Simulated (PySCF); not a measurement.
# PI⁻: changing the method, part 2 of 2

PySCF 2.14.0; each run moves one setting of the base script, with the edits that it forces. Earlier steps stand in the parts before.

**5. Tpssh**

Edit 3 changes functional: camb3lyp → tpssh.

Contents of input.py:

```python
from pyscf import gto, dft

mol = gto.M(
    atom='P 0 0 0; I 0 0 2.228',
    basis='crenbl',
    ecp={'P': 'crenbl', 'I': 'crenbl'},
    charge=-1,
    spin=1,
    verbose=4,
)
mf = dft.UKS(mol, xc='tpssh')
mf.kernel()
mf.dip_moment()
print('orbital energies (hartree):', [e[max(0, n-3):n+3].round(4) for e, n in zip(mf.mo_energy, mol.nelec)])
```

The run is started by

```
$ OMP_NUM_THREADS=1 python input.py
```

What it wrote:

```text
PySCF version 2.14.0

[INPUT] verbose = 4
[INPUT] num. atoms = 2
[INPUT] num. electrons = 23
[INPUT] charge = -1
[INPUT] spin (= nelec alpha-beta = 2S) = 1
[INPUT] symmetry False subgroup None
[INPUT] Mole.unit = angstrom
[INPUT] Symbol           X                Y                Z      unit          X                Y                Z       unit  Magmom
[INPUT]  1 P      0.000000000000   0.000000000000   0.000000000000 AA    0.000000000000   0.000000000000   0.000000000000 Bohr   0.0
[INPUT]  2 I      0.000000000000   0.000000000000   2.228000000000 AA    0.000000000000   0.000000000000   4.210309805531 Bohr   0.0

nuclear repulsion = 20.1885381185817
number of shells = 18
number of NR pGTOs = 48
number of NR cGTOs = 48
basis = crenbl
ecp = {'P': 'crenbl', 'I': 'crenbl'}

******** <class 'pyscf.dft.uks.UKS'> ********
method = UKS
initial guess = minao
damping factor = 0
level_shift factor = 0
DIIS = <class 'pyscf.scf.diis.CDIIS'>
diis_start_cycle = 1
diis_space = 8
diis_damp = 0
SCF conv_tol = 1e-09
SCF conv_tol_grad = None
SCF max_cycles = 50
direct_scf = True
direct_scf_tol = 1e-13
number electrons alpha = 12  beta = 11
XC library pyscf.dft.libxc version 7.0.0
    S. Lehtola, C. Steigemann, M. J.T. Oliveira, and M. A.L. Marques.,  SoftwareX 7, 1–5 (2018)
XC functionals = tpssh
    V. N. Staroverov, G. E. Scuseria, J. Tao, and J. P. Perdew.,  J. Chem. Phys. 119, 12129 (2003)
radial grids:
    Treutler-Ahlrichs [JCP 102, 346 (1995); DOI:10.1063/1.469408] (M4) radial grids

becke partition: Becke, JCP 88, 2547 (1988); DOI:10.1063/1.454033
pruning grids: <function nwchem_prune>
grids dens level: 3
symmetrized grids: False
atomic radii adjust function: <function treutler_atomic_radii_adjust>
small_rho_cutoff = 0
Set gradient conv threshold to 3.16228e-05
tot grids = 41144
init E= -99.8788439502016
[... the frontier-level lines of each cycle are left out ...]

cycle= 1 E= -116.931675011613  delta_E= -17.1  |g|= 1.86  |ddm|= 9.06
cycle= 2 E= -116.918656267979  delta_E= 0.013  |g|= 1.41  |ddm|= 20.3
cycle= 3 E= -117.812644632413  delta_E= -0.894  |g|= 0.377  |ddm|= 10.7
cycle= 4 E= -117.936966374311  delta_E= -0.124  |g|= 0.0829  |ddm|= 2.48
cycle= 5 E= -117.941940485425  delta_E= -0.00497  |g|= 0.0208  |ddm|= 0.277
cycle= 6 E= -117.94211697108  delta_E= -0.000176  |g|= 0.00194  |ddm|= 0.104
cycle= 7 E= -117.942121129408  delta_E= -4.16e-06  |g|= 0.000277  |ddm|= 0.0123
cycle= 8 E= -117.942121205533  delta_E= -7.61e-08  |g|= 6.05e-05  |ddm|= 0.00193
cycle= 9 E= -117.942121209447  delta_E= -3.91e-09  |g|= 1.23e-05  |ddm|= 0.000382
cycle= 10 E= -117.942121209578  delta_E= -1.31e-10  |g|= 2.17e-06  |ddm|= 6.79e-05
Extra cycle  E= -117.942121209582  delta_E= -4.15e-12  |g|= 1.53e-06  |ddm|= 2.44e-05
converged SCF energy = -117.942121209582  <S^2> = 0.75084083  2S+1 = 2.0008407

WARN: System has nonzero charge -1; the dipole moment is origin-dependent.
Location of origin: [0. 0. 0.]

Dipole moment(X, Y, Z, Debye):  0.00000, -0.00000, -3.09434
orbital energies (hartree): [array([-0.0859,  0.033 ,  0.0685,  0.1874,  0.5188,  0.5728]), array([-0.0839, -0.0742,  0.0767,  0.1216,  0.199 ,  0.5312])]
```

Run time: 3.2 s. Hardware: 1 thread of Intel Xeon 6975P-C, shared host.

This run: E(SCF) = -117.942121 Eh, 10 cycles, ⟨S²⟩ = 0.751.

**6. Pbe0**

Edit 4 changes functional: camb3lyp → pbe0.

Contents of input.py:

```python
from pyscf import gto, dft

mol = gto.M(
    atom='P 0 0 0; I 0 0 2.228',
    basis='crenbl',
    ecp={'P': 'crenbl', 'I': 'crenbl'},
    charge=-1,
    spin=1,
    verbose=4,
)
mf = dft.UKS(mol, xc='pbe0')
mf.kernel()
mf.dip_moment()
print('orbital energies (hartree):', [e[max(0, n-3):n+3].round(4) for e, n in zip(mf.mo_energy, mol.nelec)])
```

The run is started by

```
$ OMP_NUM_THREADS=1 python input.py
```

What it wrote:

```text
PySCF version 2.14.0

[INPUT] verbose = 4
[INPUT] num. atoms = 2
[INPUT] num. electrons = 23
[INPUT] charge = -1
[INPUT] spin (= nelec alpha-beta = 2S) = 1
[INPUT] symmetry False subgroup None
[INPUT] Mole.unit = angstrom
[INPUT] Symbol           X                Y                Z      unit          X                Y                Z       unit  Magmom
[INPUT]  1 P      0.000000000000   0.000000000000   0.000000000000 AA    0.000000000000   0.000000000000   0.000000000000 Bohr   0.0
[INPUT]  2 I      0.000000000000   0.000000000000   2.228000000000 AA    0.000000000000   0.000000000000   4.210309805531 Bohr   0.0

nuclear repulsion = 20.1885381185817
number of shells = 18
number of NR pGTOs = 48
number of NR cGTOs = 48
basis = crenbl
ecp = {'P': 'crenbl', 'I': 'crenbl'}

******** <class 'pyscf.dft.uks.UKS'> ********
method = UKS
initial guess = minao
damping factor = 0
level_shift factor = 0
DIIS = <class 'pyscf.scf.diis.CDIIS'>
diis_start_cycle = 1
diis_space = 8
diis_damp = 0
SCF conv_tol = 1e-09
SCF conv_tol_grad = None
SCF max_cycles = 50
direct_scf = True
direct_scf_tol = 1e-13
number electrons alpha = 12  beta = 11
XC library pyscf.dft.libxc version 7.0.0
    S. Lehtola, C. Steigemann, M. J.T. Oliveira, and M. A.L. Marques.,  SoftwareX 7, 1–5 (2018)
XC functionals = pbe0
    C. Adamo and V. Barone.,  J. Chem. Phys. 110, 6158 (1999)
    M. Ernzerhof and G. E. Scuseria.,  J. Chem. Phys. 110, 5029 (1999)
radial grids:
    Treutler-Ahlrichs [JCP 102, 346 (1995); DOI:10.1063/1.469408] (M4) radial grids

becke partition: Becke, JCP 88, 2547 (1988); DOI:10.1063/1.454033
pruning grids: <function nwchem_prune>
grids dens level: 3
symmetrized grids: False
atomic radii adjust function: <function treutler_atomic_radii_adjust>
small_rho_cutoff = 0
Set gradient conv threshold to 3.16228e-05
tot grids = 41144
init E= -99.6849478510014
[... the frontier-level lines of each cycle are left out ...]

cycle= 1 E= -116.930322071753  delta_E= -17.2  |g|= 1.73  |ddm|= 9.63
cycle= 2 E= -117.084579823813  delta_E= -0.154  |g|= 1.23  |ddm|= 18.5
cycle= 3 E= -117.754064413348  delta_E= -0.669  |g|= 0.279  |ddm|=  8.9
cycle= 4 E= -117.819336137702  delta_E= -0.0653  |g|= 0.0582  |ddm|= 1.68
cycle= 5 E= -117.821836559409  delta_E= -0.0025  |g|= 0.0129  |ddm|= 0.169
cycle= 6 E= -117.821914659105  delta_E= -7.81e-05  |g|= 0.00156  |ddm|= 0.0571
cycle= 7 E= -117.821919559327  delta_E= -4.9e-06  |g|= 0.000322  |ddm|= 0.0115
cycle= 8 E= -117.821919749521  delta_E= -1.9e-07  |g|= 5.75e-05  |ddm|= 0.00263
cycle= 9 E= -117.821919753142  delta_E= -3.62e-09  |g|= 1.72e-05  |ddm|= 0.00057
cycle= 10 E= -117.8219197537  delta_E= -5.58e-10  |g|= 3.72e-06  |ddm|= 0.000162
Extra cycle  E= -117.821919753731  delta_E= -3.1e-11  |g|= 2.18e-06  |ddm|= 2.59e-05
converged SCF energy = -117.821919753731  <S^2> = 0.75076881  2S+1 = 2.0007687

WARN: System has nonzero charge -1; the dipole moment is origin-dependent.
Location of origin: [0. 0. 0.]

Dipole moment(X, Y, Z, Debye):  0.00000,  0.00000, -3.02676
orbital energies (hartree): [array([-0.1101,  0.0127,  0.0476,  0.2017,  0.5312,  0.5852]), array([-0.1056, -0.0954,  0.0592,  0.1358,  0.2118,  0.543 ])]
```

Run time: 1.9 s. Hardware: 1 thread of Intel Xeon 6975P-C, shared host.

Result: E(SCF) = -117.821920 Eh, 10 cycles, ⟨S²⟩ = 0.751.

**7. RKS**


Contents of input.py:

```python
from pyscf import gto, dft

mol = gto.M(
    atom='P 0 0 0; I 0 0 2.228',
    basis='crenbl',
    ecp={'P': 'crenbl', 'I': 'crenbl'},
    charge=-1,
    spin=1,
    verbose=4,
)
mf = dft.RKS(mol, xc='camb3lyp')
mf.kernel()
mf.dip_moment()
print('orbital energies (hartree):', mf.mo_energy[..., max(0, mol.nelec[1]-3):mol.nelec[0]+3].round(4))
```

The run is started by

```
$ OMP_NUM_THREADS=1 python input.py
```

What it wrote:

```text
PySCF version 2.14.0

[INPUT] verbose = 4
[INPUT] num. atoms = 2
[INPUT] num. electrons = 23
[INPUT] charge = -1
[INPUT] spin (= nelec alpha-beta = 2S) = 1
[INPUT] symmetry False subgroup None
[INPUT] Mole.unit = angstrom
[INPUT] Symbol           X                Y                Z      unit          X                Y                Z       unit  Magmom
[INPUT]  1 P      0.000000000000   0.000000000000   0.000000000000 AA    0.000000000000   0.000000000000   0.000000000000 Bohr   0.0
[INPUT]  2 I      0.000000000000   0.000000000000   2.228000000000 AA    0.000000000000   0.000000000000   4.210309805531 Bohr   0.0

nuclear repulsion = 20.1885381185817
number of shells = 18
number of NR pGTOs = 48
number of NR cGTOs = 48
basis = crenbl
ecp = {'P': 'crenbl', 'I': 'crenbl'}

******** <class 'pyscf.dft.roks.ROKS'> ********
method = ROKS
initial guess = minao
damping factor = 0
level_shift factor = 0
DIIS = <class 'pyscf.scf.diis.CDIIS'>
diis_start_cycle = 1
diis_space = 8
diis_damp = 0
SCF conv_tol = 1e-09
SCF conv_tol_grad = None
SCF max_cycles = 50
direct_scf = True
direct_scf_tol = 1e-13
num. doubly occ = 11  num. singly occ = 1
XC library pyscf.dft.libxc version 7.0.0
    S. Lehtola, C. Steigemann, M. J.T. Oliveira, and M. A.L. Marques.,  SoftwareX 7, 1–5 (2018)
XC functionals = camb3lyp
    T. Yanai, D. P. Tew, and N. C. Handy.,  Chem. Phys. Lett. 393, 51 (2004)
radial grids:
    Treutler-Ahlrichs [JCP 102, 346 (1995); DOI:10.1063/1.469408] (M4) radial grids

becke partition: Becke, JCP 88, 2547 (1988); DOI:10.1063/1.454033
pruning grids: <function nwchem_prune>
grids dens level: 3
symmetrized grids: False
atomic radii adjust function: <function treutler_atomic_radii_adjust>
small_rho_cutoff = 0
Set gradient conv threshold to 3.16228e-05
tot grids = 41144
init E= -99.6075594596756
  HOMO = -0.454692766641084  LUMO = -0.369390343231859  gap/eV = 2.32120
cycle= 1 E= -117.131345202655  delta_E= -17.5  |g|= 2.22  |ddm|= 10.7
  HOMO = 0.137959737011506  LUMO = 0.340296398192387  gap/eV = 5.50586
cycle= 2 E= -117.401002815043  delta_E= -0.27  |g|= 1.38  |ddm|= 15.8
  HOMO = 0.116174458668479  LUMO = 0.272360963825049  gap/eV = 4.25005
cycle= 3 E= -117.834659776727  delta_E= -0.434  |g|= 0.279  |ddm|= 6.66
  HOMO = 0.0623137643734251  LUMO = 0.246239378519819  gap/eV = 5.00487
cycle= 4 E= -117.867978560746  delta_E= -0.0333  |g|= 0.0322  |ddm|= 1.04
  HOMO = 0.0775400117936549  LUMO = 0.252927553724045  gap/eV = 4.77254
cycle= 5 E= -117.868836262264  delta_E= -0.000858  |g|= 0.013  |ddm|= 0.131
  HOMO = 0.0766221769939981  LUMO = 0.252348528724198  gap/eV = 4.78176
cycle= 6 E= -117.868900754126  delta_E= -6.45e-05  |g|= 0.00285  |ddm|= 0.0224
  HOMO = 0.0757769548293861  LUMO = 0.252234158642684  gap/eV = 4.80165
cycle= 7 E= -117.868908381365  delta_E= -7.63e-06  |g|= 0.000249  |ddm|= 0.0131
  HOMO = 0.0758602478790742  LUMO = 0.25223806603182  gap/eV = 4.79948
cycle= 8 E= -117.868908454792  delta_E= -7.34e-08  |g|= 3.58e-05  |ddm|= 0.000938
  HOMO = 0.0758541472927448  LUMO = 0.252229229304703  gap/eV = 4.79941
cycle= 9 E= -117.868908455397  delta_E= -6.05e-10  |g|= 7.4e-06  |ddm|= 0.000323
  HOMO = 0.0758581934274796  LUMO = 0.252232497800642  gap/eV = 4.79939
Extra cycle  E= -117.868908455416  delta_E= -1.92e-11  |g|= 4.41e-06  |ddm|= 2.66e-05
converged SCF energy = -117.868908455416

WARN: System has nonzero charge -1; the dipole moment is origin-dependent.
Location of origin: [0. 0. 0.]

Dipole moment(X, Y, Z, Debye):  0.00000, -0.00000, -3.11910
orbital energies (hartree): [-0.1523 -0.1413  0.0108  0.0759  0.2522  0.588   0.6364]
```

Run time: 2 s. Hardware: 1 thread of Intel Xeon 6975P-C, shared host.

Outcome: E(SCF) = -117.868908 Eh (+0.0081 eV from the base), 9 cycles.

**8. All runs together**

What follows sums up all 2 parts.

```csv
run,E(SCF) (hartree),from base (eV),cycles,"gap, α spin (eV)",after the SCF
base,-117.869205,0,10,6.60,n/a
population analysis,-117.869205,0.0000,10,6.60,n/a
MP2 (UHF),-115.757023,not comparable,11,10.26,MP2 correlation -7.052 eV
tpssh,-117.942121,not comparable,10,3.24,n/a
pbe0,-117.821920,not comparable,10,4.19,n/a
RKS,-117.868908,+0.0081,9,n/a,n/a
```

Wall time on 1 thread of Intel Xeon 6975P-C, shared host, start-up included: base 2.6 s; population analysis 2.2 s; MP2 (UHF) 0.73 s; tpssh 3.2 s; pbe0 1.9 s; RKS 2 s.

In words: The α-spin gap between the frontier levels is 3.2 eV with tpssh (10 % exact exchange) and 4.2 eV with pbe0 (25 %). A lower total energy from another functional means nothing by itself.
